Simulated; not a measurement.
Zr2BN: equation of state with LDA

Crystal: Zr2BN.

```xyz
4
Lattice="1.6678 0.9629 5.5354 -1.6678 0.9629 5.5354 0.0000 -1.9258 5.5354" Properties=species:S:1:pos:R:3 pbc="T T T"
Zr    0.0000    0.0000   12.4138
Zr    0.0000    0.0000    4.1925
N     0.0000    0.0000    0.0000
B     0.0000    0.0000    8.3032
```

The cell comes from a database or a generator and needn't be the stable form of this composition.

```yaml
Program: an electronic-structure code
Task: equation of state
Functional: LDA
Potentials_or_basis: built-in PAW
Cutoff: 420 eV
Density_cutoff: 1680 eV
k_mesh: 9 × 9 × 9
Occupations: fermi-dirac, width 0.05 eV
Spin: no spin polarisation
```

```yaml
Equilibrium_volume: 12.74 Å³/atom
Bulk_modulus_at_fixed_shape_and_positions: 226 GPa
Pressure_derivative_of_the_bulk_modulus: 4.1
```

Energy against volume, from the lowest point:
```csv
volume (Å³/atom),energy (meV/atom)
12.534,2.16
12.801,0.00
13.067,5.51
13.334,17.94
13.601,36.54
13.867,60.75
14.134,89.96
```

All runs of the series together: 9.2 s on 2 threads of Intel(R) Xeon(R) 6975P-C (Granite Rapids), on a shared host.

Caveat: the cell was scaled at fixed shape and fractional positions, which overstates the stiffness of a crystal with free parameters, most of all of layers and chains.
